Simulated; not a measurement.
The system is Cu3O2.

```
CELL_PARAMETERS angstrom
-2.02298 2.02298 3.67362
2.02298 -2.02298 3.67362
2.02298 2.02298 -3.67362
ATOMIC_POSITIONS crystal
Cu 0.00000 0.00000 0.00000
Cu 0.75000 0.25000 0.50000
Cu 0.25000 0.75000 0.50000
O 0.50000 0.00000 0.50000
O 0.00000 0.50000 0.50000
```

The cell comes from a database or a generator and needn't be the stable form of this composition.

| Property | Result |
| --- | --- |
| Program | unnamed code |
| Task | single point |
| Functional | PBEsol |
| Potentials or basis | all-electron LAPW, scalar-relativistic |
| Cutoff | 499 eV (chosen from the basis error) |
| Basis error allowed | 0.001 eV/atom |
| k mesh | 9 × 9 × 9 |
| Occupations | fermi-dirac, width 0.05 eV |
| Spin | no spin polarisation |

On this cell: pressure -6.2 GPa; largest force under 0.003 eV/Å; band gap on the k mesh none (metal or under the smearing width).

The same run follows on a disturbed copy (atoms moved at random, drawn with an rms of 0.05 Å):

```xyz
5
Lattice="-2.0230 2.0230 3.6736 2.0230 -2.0230 3.6736 2.0230 2.0230 -3.6736" Properties=species:S:1:pos:R:3 pbc="T T T"
Cu    0.0593    0.0371   -0.0039
Cu    0.0112    1.9641    1.8003
Cu    2.0288    0.0310    1.8790
O    -0.0155    2.0425    0.0007
O     2.0125    0.0113    0.0417
```

**Question.** What does the disturbed cell give?

**Answer.** The energy (extrapolated to zero smearing) moves by +15.7 meV/atom; pressure -5.4 GPa; largest force 1.229 eV/Å; band gap on the k mesh none (metal or under the smearing width).

Forces in eV/Å, atoms in the order of the input:
```
Cu  -0.541 -0.224  0.026
Cu   0.014  0.186  1.214
Cu   0.025 -0.036 -0.640
O    0.061  0.087  0.024
O    0.442 -0.014 -0.625
```

Stress tensor (GPa, compression positive):
```
-5.02 -0.07  0.10
-0.07 -3.67  0.10
 0.10  0.10 -7.47
```

Caveats: an odd number of electrons without spin polarisation forces a metal; a magnetic or distorted state may lie lower; the run has no spin polarisation; semilocal functionals often make such compounds metallic where correlation or magnetic order opens a gap, which also shifts bond lengths.

Of two timed runs behind this (PBEsol single point; inputs of 5 atoms), the shorter took 31 s of wall time and the longer 4.7 min, on 4 threads of Arm Neoverse V2. Launch command: `dft run input.yaml --threads 4 --pin off --max-ram 12288MiB --backend cpu --events-out ev --progress --plain --runs-dir out`. The hosts were shared, so the times are rough. The program was a development build.
